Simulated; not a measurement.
# GaAs (triplet): the correlation ladder, aug-cc-pVTZ, part 2 of 2

Gaussian basis; aug-cc-pVTZ, core rule «outside noble gas», up to 28 orbitals frozen. Earlier steps stand in the parts before.

## Step 6: CCSDT(Q) on ROHF

in.yaml reads:

```yaml
crystal:
  periodic: [false, false, false]
  atoms:
    - {symbol: Ga, position_ang: [0.000000, 0.000000, 0.000000]}
    - {symbol: As, position_ang: [0.000000, 0.000000, 2.222300]}
basis:
  gaussian: {orbitals: aug-cc-pVTZ}
magnetization: {spin_polarized: false, initial_magnetization: 2}
correlation: {method: ccsdt_q, electrons: outside_noble_gas}
```

Launch:

```console
$ dft run in.yaml --threads 2 --pin off --events-out ev --progress --plain --max-ram 16896MiB --backend cuda --devices 0, --max-vram 18GiB
```

Output:

```text
Functional definition: HF
  name "HF"
  cite "Fock, Z. Phys. 61, 126 (1930) doi:10.1007/BF01340294"
  parent pbe
  exchange = exact_x
  correlation = 0
1281 factors; integrals over basis functions are off by at most 1.2e-7 eV
mean field evaluation 1: about -113130.7403 eV, gradient 8.6e0 eV
mean field evaluation 2: about -113130.7959 eV, gradient 8.7e0 eV
mean field evaluation 4: about -113131.3138 eV, gradient 1.2e0 eV
mean field evaluation 8: about -113131.3285 eV, gradient 1.8e-1 eV
mean field evaluation 16: about -113130.7404 eV, gradient 8.6e0 eV
mean field evaluation 32: about -113131.3311 eV, gradient 2.3e-3 eV
mean field evaluation 64: about -113125.1225 eV, gradient 2.0e1 eV
mean field evaluation 96: about -113127.9142 eV, gradient 1.1e-5 eV
mean field evaluation 128: about -113131.2773 eV, gradient 1.9e0 eV
mean field evaluation 160: about -113131.3295 eV, gradient 2.4e-1 eV
mean field evaluation 192: about -113127.9134 eV, gradient 2.6e-1 eV
mean field evaluation 224: about -113126.8911 eV, gradient 2.2e0 eV
mean field evaluation 256: about -113126.9051 eV, gradient 2.3e-3 eV
mean field evaluation 288: about -113128.1435 eV, gradient 8.0e-3 eV
mean field evaluation 320: about -113127.8065 eV, gradient 5.1e-2 eV
mean field evaluation 352: about -113131.3285 eV, gradient 1.8e-1 eV
mean field evaluation 384: about -113126.8991 eV, gradient 8.5e-1 eV
mean field evaluation 416: about -113128.0556 eV, gradient 4.8e0 eV
mean field evaluation 448: about -113128.1435 eV, gradient 1.6e-2 eV
mean field -113131.42505702 eV, -4157.5031876113 hartree, gradient 6.8e-6 eV, S^2 2.000000; 13 other end points of the search recorded, 0 dependent functions left out
mean field evaluation 480: about -113131.5623 eV, gradient 5.4e-1 eV
mean field evaluation 512: about -113131.6209 eV, gradient 1.4e-1 eV
mean field evaluation 544: about -113131.6093 eV, gradient 2.2e-1 eV
determinant -113131.42505702 eV, -4157.5031876113 hartree, with singles and doubles -113136.03066167 eV, -4157.6724404605 hartree
determinant -113131.33109993 eV, -4157.4997347521 hartree, with singles and doubles -113136.30594291 eV, -4157.6825568593 hartree
determinant -113128.14354076 eV, -4157.3825941133 hartree, with singles and doubles -113133.26048237 eV, -4157.5706382487 hartree
determinant -113127.91420075 eV, -4157.3741660230 hartree, with singles and doubles -113133.06323240 eV, -4157.5633894463 hartree
determinant -113131.42505702 eV, -4157.5031876113 hartree, with singles and doubles -113135.97054917 eV, -4157.6702313667 hartree
determinant -113131.33109993 eV, -4157.4997347521 hartree, with singles and doubles -113136.23998012 eV, -4157.6801327716 hartree
28 core orbitals not correlated: weight in the atoms' cores, before any rotation towards them, 0.997 or more for the frozen orbitals, at most 0.003 for the correlated occupied ones
reference -113131.33109993 eV, -4157.4997347521 hartree; 5, 3 occupied and 85, 87 virtual orbitals, 1281 factors
second order -4.25236678 eV of doubles, -0.11721970 eV of singles
cycle   1  -4.70981454 eV  change   -3.4e-1 eV  update   9.5e-2
cycle   2  -5.00169878 eV  change   -2.9e-1 eV  update   5.1e-2
cycle   3  -5.27213530 eV  change   -2.7e-1 eV  update   2.9e-2
cycle   4  -5.23473744 eV  change    3.7e-2 eV  update   1.1e-2
cycle   5  -5.23031119 eV  change    4.4e-3 eV  update   7.4e-3
cycle   6  -5.23729356 eV  change   -7.0e-3 eV  update   2.8e-3
cycle   7  -5.23640532 eV  change    8.9e-4 eV  update   1.8e-3
cycle   8  -5.23587842 eV  change    5.3e-4 eV  update   1.0e-3
cycle   9  -5.23685063 eV  change   -9.7e-4 eV  update   6.4e-4
cycle  10  -5.23638687 eV  change    4.6e-4 eV  update   3.0e-4
cycle  11  -5.23634231 eV  change    4.5e-5 eV  update   1.8e-4
cycle  12  -5.23646371 eV  change   -1.2e-4 eV  update   1.0e-4
cycle  13  -5.23660076 eV  change   -1.4e-4 eV  update   6.0e-5
cycle  14  -5.23662955 eV  change   -2.9e-5 eV  update   3.2e-5
cycle  15  -5.23663666 eV  change   -7.1e-6 eV  update   2.0e-5
cycle  16  -5.23661940 eV  change    1.7e-5 eV  update   1.3e-5
cycle  17  -5.23661667 eV  change    2.7e-6 eV  update   7.1e-6
cycle  18  -5.23662274 eV  change   -6.1e-6 eV  update   4.3e-6
cycle  19  -5.23662478 eV  change   -2.0e-6 eV  update   2.4e-6
cycle  20  -5.23662522 eV  change   -4.3e-7 eV  update   1.5e-6
cycle  21  -5.23662524 eV  change   -2.2e-8 eV  update   9.1e-7
perturbative correction -0.02061264 eV, -0.0007575005 hartree
Total energy: -113136.58833781 eV, -4157.6929346806 hartree
```

Wall time 14 s (1 × H100 (card shared with other runs) with 2 threads of AMD EPYC 7R13, shared host); peak host memory 1 GiB.

From the report: correlation -5.2572 eV; T1 0.031; largest double amplitude 0.06.

## Step 7: CCSDT(Q) on UHF

Changes to in.yaml since step 6:

```diff
@@ -7,3 +7,3 @@
   gaussian: {orbitals: aug-cc-pVTZ}
-magnetization: {spin_polarized: false, initial_magnetization: 2}
+magnetization: {spin_polarized: true, initial_magnetization: 2}
 correlation: {method: ccsdt_q, electrons: outside_noble_gas}
```

Same command.

Output:

```text
Functional definition: HF
  name "HF"
  cite "Fock, Z. Phys. 61, 126 (1930) doi:10.1007/BF01340294"
  parent pbe
  exchange = exact_x
  correlation = 0
1281 factors; integrals over basis functions are off by at most 1.2e-7 eV
mean field evaluation 1: about -113130.7032 eV, gradient 8.2e0 eV
mean field evaluation 2: about -113130.7591 eV, gradient 8.3e0 eV
mean field evaluation 4: about -113131.5125 eV, gradient 1.6e0 eV
mean field evaluation 8: about -113131.5590 eV, gradient 2.2e-1 eV
mean field evaluation 16: about -113131.5615 eV, gradient 4.0e-2 eV
mean field evaluation 32: about -113131.5616 eV, gradient 7.7e-5 eV
mean field evaluation 64: about -113131.5615 eV, gradient 4.1e-2 eV
mean field evaluation 96: about -113131.5616 eV, gradient 2.6e-6 eV
mean field evaluation 128: about -113131.6201 eV, gradient 2.0e-1 eV
mean field evaluation 160: about -113131.5600 eV, gradient 2.6e-1 eV
mean field evaluation 192: about -113131.5816 eV, gradient 2.3e-1 eV
mean field evaluation 224: about -113131.5616 eV, gradient 2.0e-2 eV
mean field evaluation 256: about -113128.3671 eV, gradient 8.9e0 eV
mean field evaluation 288: about -113128.2446 eV, gradient 7.1e-1 eV
mean field evaluation 320: about -113129.2560 eV, gradient 2.7e-4 eV
mean field evaluation 352: about -113128.1333 eV, gradient 8.3e0 eV
mean field evaluation 384: about -113131.5509 eV, gradient 6.3e-1 eV
mean field evaluation 416: about -113129.6198 eV, gradient 6.0e-1 eV
mean field evaluation 448: about -113129.6336 eV, gradient 2.2e-3 eV
mean field evaluation 480: about -113129.2560 eV, gradient 8.3e-3 eV
mean field evaluation 512: about -113128.2140 eV, gradient 5.3e-1 eV
mean field evaluation 544: about -113127.8744 eV, gradient 2.2e0 eV
mean field evaluation 576: about -113128.1077 eV, gradient 1.6e0 eV
mean field evaluation 608: about -113128.2908 eV, gradient 7.5e-1 eV
mean field evaluation 640: about -113128.6172 eV, gradient 5.3e-1 eV
mean field evaluation 672: about -113129.4062 eV, gradient 5.3e0 eV
mean field evaluation 704: about -113128.1675 eV, gradient 7.3e-1 eV
mean field evaluation 736: about -113124.7783 eV, gradient 1.4e1 eV
mean field evaluation 768: about -113131.5613 eV, gradient 3.5e-6 eV
mean field -113131.62160793 eV, -4157.5104107241 hartree, gradient 2.1e-6 eV, S^2 2.194395; 17 other end points of the search recorded, 0 dependent functions left out
determinant -113131.62160793 eV, -4157.5104107241 hartree, with singles and doubles -113136.13700449 eV, -4157.6763484871 hartree
determinant -113131.56163593 eV, -4157.5082067938 hartree, with singles and doubles -113136.32188831 eV, -4157.6831428420 hartree
determinant -113131.56130164 eV, -4157.5081945088 hartree, with singles and doubles -113136.03624227 eV, -4157.6726455438 hartree
determinant -113129.63356824 eV, -4157.4373516132 hartree, with singles and doubles -113133.50197551 eV, -4157.5795129583 hartree
determinant -113129.25596929 eV, -4157.4234751076 hartree, with singles and doubles -113133.41257275 eV, -4157.5762274672 hartree
determinant -113128.25176365 eV, -4157.3865712310 hartree, with singles and doubles -113133.08445618 eV, -4157.5641694057 hartree
determinant -113128.16638285 eV, -4157.3834335446 hartree, with singles and doubles -113133.12682031 eV, -4157.5657262587 hartree
determinant -113131.62160793 eV, -4157.5104107241 hartree, with singles and doubles -113136.20130903 eV, -4157.6787116352 hartree
determinant -113131.56163593 eV, -4157.5082067938 hartree, with singles and doubles -113136.26204469 eV, -4157.6809436297 hartree
determinant -113131.56130164 eV, -4157.5081945088 hartree, with singles and doubles -113135.98318109 eV, -4157.6706955814 hartree
28 core orbitals not correlated: weight in the atoms' cores, before any rotation towards them, 0.997 or more for the frozen orbitals, at most 0.003 for the correlated occupied ones
reference -113131.56163593 eV, -4157.5082067938 hartree; 5, 3 occupied and 85, 87 virtual orbitals, 1281 factors
second order -4.06289753 eV of doubles, -0.00000000 eV of singles
cycle   1  -4.46781693 eV  change   -4.0e-1 eV  update   9.4e-2
cycle   2  -4.79221034 eV  change   -3.2e-1 eV  update   5.0e-2
cycle   3  -5.04874638 eV  change   -2.6e-1 eV  update   3.1e-2
cycle   4  -5.00977713 eV  change    3.9e-2 eV  update   1.2e-2
cycle   5  -5.00978222 eV  change   -5.1e-6 eV  update   8.2e-3
cycle   6  -5.01988561 eV  change   -1.0e-2 eV  update   3.6e-3
cycle   7  -5.01803898 eV  change    1.8e-3 eV  update   2.2e-3
cycle   8  -5.01736096 eV  change    6.8e-4 eV  update   1.2e-3
cycle   9  -5.01854610 eV  change   -1.2e-3 eV  update   6.9e-4
cycle  10  -5.01780258 eV  change    7.4e-4 eV  update   3.8e-4
cycle  11  -5.01790342 eV  change   -1.0e-4 eV  update   2.5e-4
cycle  12  -5.01807873 eV  change   -1.8e-4 eV  update   1.4e-4
cycle  13  -5.01826363 eV  change   -1.8e-4 eV  update   8.7e-5
cycle  14  -5.01831583 eV  change   -5.2e-5 eV  update   3.6e-5
cycle  15  -5.01829810 eV  change    1.8e-5 eV  update   2.1e-5
cycle  16  -5.01828105 eV  change    1.7e-5 eV  update   1.3e-5
cycle  17  -5.01828160 eV  change   -5.4e-7 eV  update   8.3e-6
cycle  18  -5.01828240 eV  change   -8.0e-7 eV  update   5.3e-6
cycle  19  -5.01828432 eV  change   -1.9e-6 eV  update   2.9e-6
cycle  20  -5.01828473 eV  change   -4.2e-7 eV  update   1.7e-6
cycle  21  -5.01828470 eV  change    3.2e-8 eV  update   8.7e-7
perturbative correction -0.02128033 eV, -0.0007820375 hartree
Total energy: -113136.60120096 eV, -4157.6934073926 hartree
```

Run time: 15 s. Hardware: 1 × H100 (card shared with other runs) with 2 threads of AMD EPYC 7R13, shared host; peak host memory 0.98 GiB.

From the report: ⟨S²⟩ of the determinant 2.046 (pure triplet: 2.00); correlation -5.0396 eV; T1 0.031; largest double amplitude 0.05.

## Step 8: CASSCF and MRCISD+Q, 8 electrons in 8 orbitals

in.yaml reads:

```yaml
crystal:
  periodic: [false, false, false]
  atoms:
    - {symbol: Ga, position_ang: [0.000000, 0.000000, 0.000000]}
    - {symbol: As, position_ang: [0.000000, 0.000000, 2.222300]}
basis:
  gaussian: {orbitals: aug-cc-pVTZ}
magnetization: {spin_polarized: false, initial_magnetization: 2}
correlation: {method: fic_mrcisd_q, electrons: outside_noble_gas, active_space: {window: {electrons: 8, orbitals: 8}, shells: [{species: As, l: s, shell: 4}, {species: As, l: p, shell: 4}, {species: Ga, l: s, shell: 4}, {species: Ga, l: p, shell: 4}]}}
```

The command is unchanged.

Output:

```text
Functional definition: HF
  name "HF"
  cite "Fock, Z. Phys. 61, 126 (1930) doi:10.1007/BF01340294"
  parent pbe
  exchange = exact_x
  correlation = 0
1281 factors; integrals over basis functions are off by at most 1.2e-7 eV
mean field evaluation 1: about -113130.7403 eV, gradient 8.6e0 eV
mean field evaluation 2: about -113130.7959 eV, gradient 8.7e0 eV
mean field evaluation 4: about -113131.3138 eV, gradient 1.2e0 eV
mean field evaluation 8: about -113131.3285 eV, gradient 1.8e-1 eV
mean field evaluation 16: about -113130.7789 eV, gradient 9.8e0 eV
mean field evaluation 32: about -113131.3311 eV, gradient 1.2e-6 eV
mean field evaluation 64: about -113127.8928 eV, gradient 1.3e0 eV
mean field evaluation 96: about -113131.4237 eV, gradient 7.7e-2 eV
mean field -113131.42505702 eV, -4157.5031876113 hartree, gradient 6.8e-6 eV, S^2 2.000000; 11 other end points of the search recorded, 0 dependent functions left out
reference -113131.42505702 eV, -4157.5031876113 hartree; 33, 31 occupied and 85, 87 virtual orbitals, 1281 factors
state -113132.89512838 eV, -4157.5572117373 hartree
contracted CI cycle   1: correlation 0.00000000 eV, 0.0000000000 hartree, residual 1.35e1 eV
contracted CI cycle   2: correlation -3.25642181 eV, -0.1196712944 hartree, residual 2.60e0 eV
contracted CI cycle   3: correlation -3.38335484 eV, -0.1243359969 hartree, residual 5.88e-1 eV
contracted CI cycle   4: correlation -3.38994393 eV, -0.1245781415 hartree, residual 1.47e-1 eV
contracted CI cycle   5: correlation -3.39035505 eV, -0.1245932501 hartree, residual 3.92e-2 eV
contracted CI cycle   6: correlation -3.39038341 eV, -0.1245942921 hartree, residual 1.04e-2 eV
contracted CI cycle   7: correlation -3.39038540 eV, -0.1245943653 hartree, residual 2.65e-3 eV
contracted CI cycle   8: correlation -3.39038553 eV, -0.1245943702 hartree, residual 6.89e-4 eV
state -113132.89512838 eV, -4157.5572117373 hartree; corrected -113136.55805122 eV, -4157.6918216689 hartree
Total energy: -113136.55805122 eV, -4157.6918216689 hartree
Checks for a lower state left out: starts, orbital_swaps
```

Run time: 4.7 s. Hardware: 1 × H100 (card shared with other runs) with 2 threads of AMD EPYC 7R13, shared host; peak host memory 0.91 GiB.

From the report: 1,216 determinants; active occupations 1.99, 1.94, 1.94, 1.01, 0.99, 0.06, 0.03, 0.03.

## Step 9: CASSCF and NEVPT4(SD), 8 electrons in 8 orbitals

in.yaml reads:

```yaml
crystal:
  periodic: [false, false, false]
  atoms:
    - {symbol: Ga, position_ang: [0.000000, 0.000000, 0.000000]}
    - {symbol: As, position_ang: [0.000000, 0.000000, 2.222300]}
basis:
  gaussian: {orbitals: aug-cc-pVTZ}
magnetization: {spin_polarized: false, initial_magnetization: 2}
correlation: {method: fic_nevpt4_sd, electrons: outside_noble_gas, active_space: {window: {electrons: 8, orbitals: 8}, shells: [{species: As, l: s, shell: 4}, {species: As, l: p, shell: 4}, {species: Ga, l: s, shell: 4}, {species: Ga, l: p, shell: 4}]}}
```

Launched as before.

Output:

```text
Functional definition: HF
  name "HF"
  cite "Fock, Z. Phys. 61, 126 (1930) doi:10.1007/BF01340294"
  parent pbe
  exchange = exact_x
  correlation = 0
1281 factors; integrals over basis functions are off by at most 1.2e-7 eV
mean field evaluation 1: about -113130.7403 eV, gradient 8.6e0 eV
mean field evaluation 2: about -113130.7959 eV, gradient 8.7e0 eV
mean field evaluation 4: about -113131.3138 eV, gradient 1.2e0 eV
mean field evaluation 8: about -113131.3285 eV, gradient 1.8e-1 eV
mean field evaluation 16: about -113130.7789 eV, gradient 9.8e0 eV
mean field evaluation 32: about -113131.3311 eV, gradient 1.2e-6 eV
mean field evaluation 64: about -113127.8928 eV, gradient 1.3e0 eV
mean field evaluation 96: about -113131.4237 eV, gradient 7.7e-2 eV
mean field -113131.42505702 eV, -4157.5031876113 hartree, gradient 6.8e-6 eV, S^2 2.000000; 11 other end points of the search recorded, 0 dependent functions left out
reference -113131.42505702 eV, -4157.5031876113 hartree; 33, 31 occupied and 85, 87 virtual orbitals, 1281 factors
state -113132.89512838 eV, -4157.5572117373 hartree
state -113132.89512838 eV, -4157.5572117373 hartree; corrected -113136.49527794 eV, -4157.6895147933 hartree
Total energy: -113136.49527794 eV, -4157.6895147933 hartree
Checks for a lower state left out: starts, orbital_swaps
```

It took 4.5 s on 1 × H100 (card shared with other runs) with 2 threads of AMD EPYC 7R13, shared host; peak host memory 0.91 GiB.

From the report: 1,216 determinants; active occupations 1.99, 1.94, 1.94, 1.01, 0.99, 0.06, 0.03, 0.03.

## Step 10: CASSCF and NEVPT2, 8 electrons in 8 orbitals

in.yaml reads:

```yaml
crystal:
  periodic: [false, false, false]
  atoms:
    - {symbol: Ga, position_ang: [0.000000, 0.000000, 0.000000]}
    - {symbol: As, position_ang: [0.000000, 0.000000, 2.222300]}
basis:
  gaussian: {orbitals: aug-cc-pVTZ}
magnetization: {spin_polarized: false, initial_magnetization: 2}
correlation: {method: sc_nevpt2, electrons: outside_noble_gas, active_space: {window: {electrons: 8, orbitals: 8}, shells: [{species: As, l: s, shell: 4}, {species: As, l: p, shell: 4}, {species: Ga, l: s, shell: 4}, {species: Ga, l: p, shell: 4}]}}
```

The command is unchanged.

Output:

```text
Functional definition: HF
  name "HF"
  cite "Fock, Z. Phys. 61, 126 (1930) doi:10.1007/BF01340294"
  parent pbe
  exchange = exact_x
  correlation = 0
1281 factors; integrals over basis functions are off by at most 1.2e-7 eV
mean field evaluation 1: about -113130.7403 eV, gradient 8.6e0 eV
mean field evaluation 2: about -113130.7959 eV, gradient 8.7e0 eV
mean field evaluation 4: about -113131.3138 eV, gradient 1.2e0 eV
mean field evaluation 8: about -113131.3285 eV, gradient 1.8e-1 eV
mean field evaluation 16: about -113130.7789 eV, gradient 9.8e0 eV
mean field evaluation 32: about -113131.3311 eV, gradient 1.2e-6 eV
mean field evaluation 64: about -113127.8928 eV, gradient 1.3e0 eV
mean field evaluation 96: about -113131.4237 eV, gradient 7.7e-2 eV
mean field -113131.42505702 eV, -4157.5031876113 hartree, gradient 6.8e-6 eV, S^2 2.000000; 11 other end points of the search recorded, 0 dependent functions left out
reference -113131.42505702 eV, -4157.5031876113 hartree; 33, 31 occupied and 85, 87 virtual orbitals, 1281 factors
state -113132.89512838 eV, -4157.5572117373 hartree
state -113132.89512838 eV, -4157.5572117373 hartree; corrected -113135.78980814 eV, -4157.6635892567 hartree
Total energy: -113135.78980814 eV, -4157.6635892567 hartree
Checks for a lower state left out: starts, orbital_swaps
```

Wall time 4.4 s (1 × H100 (card shared with other runs) with 2 threads of AMD EPYC 7R13, shared host); peak host memory 0.91 GiB.

From the report: 1,216 determinants; active occupations 1.99, 1.94, 1.94, 1.01, 0.99, 0.06, 0.03, 0.03.

## Step 11: Natural occupations

Natural occupations of the CASSCF valence state about the gap (report; correlated orbitals 1 to 8): 1.989, 1.943, 1.942, 1.012, 0.988, 0.065, 0.033, 0.029. The count of effectively unpaired electrons, Σ n²(2 − n)², is 2.05; a single determinant of this spin has 2.

## Step 12: All levels against the top one

The yardstick is UCCSDT(Q), where the cluster series has nearly closed. Rows without a time are mean-field rows or come out of runs for another level: lower rungs of the coupled-cluster runs, CASSCF and MRCISD of the multireference runs, or the Hartree-Fock search. The times of RCCSD(T), UCCSD(T) include forces.

Differences are taken before rounding.

| method | energy from the lowest ROHF (meV) | from UCCSDT(Q) (meV) | time |
| --- | --- | --- | --- |
| ROHF | 0.0 | +5176.2 |  |
| UHF | -196.6 | +4979.6 | 19 s |
| RMP2 | -4275.6 | +900.5 |  |
| UMP2 | -4199.5 | +976.7 |  |
| RCCSD | -4814.9 | +361.2 |  |
| UCCSD | -4837.0 | +339.2 |  |
| RCCSD(T) | -5108.1 | +68.0 | 8 s (GPU) |
| UCCSD(T) | -5115.8 | +60.3 | 12 s (GPU) |
| BCCD(T) | -5106.0 | +70.2 | 7.5 s (GPU) |
| RCCSDT | -5142.7 | +33.5 |  |
| UCCSDT | -5154.9 | +21.3 |  |
| RCCSDT(Q) | -5163.3 | +12.9 | 14 s (GPU) |
| UCCSDT(Q) | -5176.2 | 0 | 15 s (GPU) |
| CASSCF valence | -1470.1 | +3706.1 |  |
| NEVPT2 valence | -4364.8 | +811.4 | 4.4 s (GPU) |
| NEVPT4(SD) valence | -5070.2 | +105.9 | 4.5 s (GPU) |
| MRCISD valence | -4860.5 | +315.7 |  |
| MRCISD+Q valence | -5133.0 | +43.1 | 4.7 s (GPU) |

Some runs used a GPU and others CPU threads alone; cost is compared among the GPU runs only.

Among the levels timed on like hardware and quicker than the yardstick, those that no quicker one beats, quickest first: NEVPT2 valence (4.4 s, +811.4 meV); NEVPT4(SD) valence (4.5 s, +105.9 meV); MRCISD+Q valence (4.7 s, +43.1 meV); RCCSDT(Q) (14 s, +12.9 meV).

The ROHF row is the lowest such solution found; the determinant under the restricted MP2 and coupled-cluster rows lies 0.09 eV higher.

## Step 13: Summary of results

The summary covers parts 1 to 2.

| quantity | value |
| --- | --- |
| UCCSDT(Q) from the ROHF energy | -5.1762 eV |
| RMP2 from UCCSDT(Q) | +900.5 meV |
| UMP2 from UCCSDT(Q) | +976.7 meV |
| RCCSD from UCCSDT(Q) | +361.2 meV |
| RCCSD(T) from UCCSDT(Q) | +68.0 meV |
| UCCSD(T) from UCCSDT(Q) | +60.3 meV |
| RCCSDT(Q) from UCCSDT(Q) | +12.9 meV |
| NEVPT2 valence from UCCSDT(Q) | +811.4 meV |
| NEVPT4(SD) valence from UCCSDT(Q) | +105.9 meV |
| MRCISD+Q valence from UCCSDT(Q) | +43.1 meV |
| levels within 1 kcal/mol (43 meV) | RCCSDT, UCCSDT, RCCSDT(Q), MRCISD+Q valence |
| T1 diagnostic | 0.029 |
| effectively unpaired electrons | 2.05 |

What this shows: RCCSD(T) lands +68.0 meV from the yardstick (1.3 % of the correlation energy). One determinant dominates. Of the multireference levels listed MRCISD+Q valence comes nearest in total energy (+43.1 meV), which doesn't show that its space is the better one. Coupled cluster took another determinant than the lowest Hartree-Fock one. These misses are within one basis, not against nature; the frozen cores of restricted and unrestricted runs differ, which can shift their rows.

For cost: RCCSDT(Q) gets within 12.9 meV in 14 s, where UCCSDT(Q) took 15 s; the quickest level in the cost chart, NEVPT2 valence, takes 4.4 s and misses by 811.4 meV.
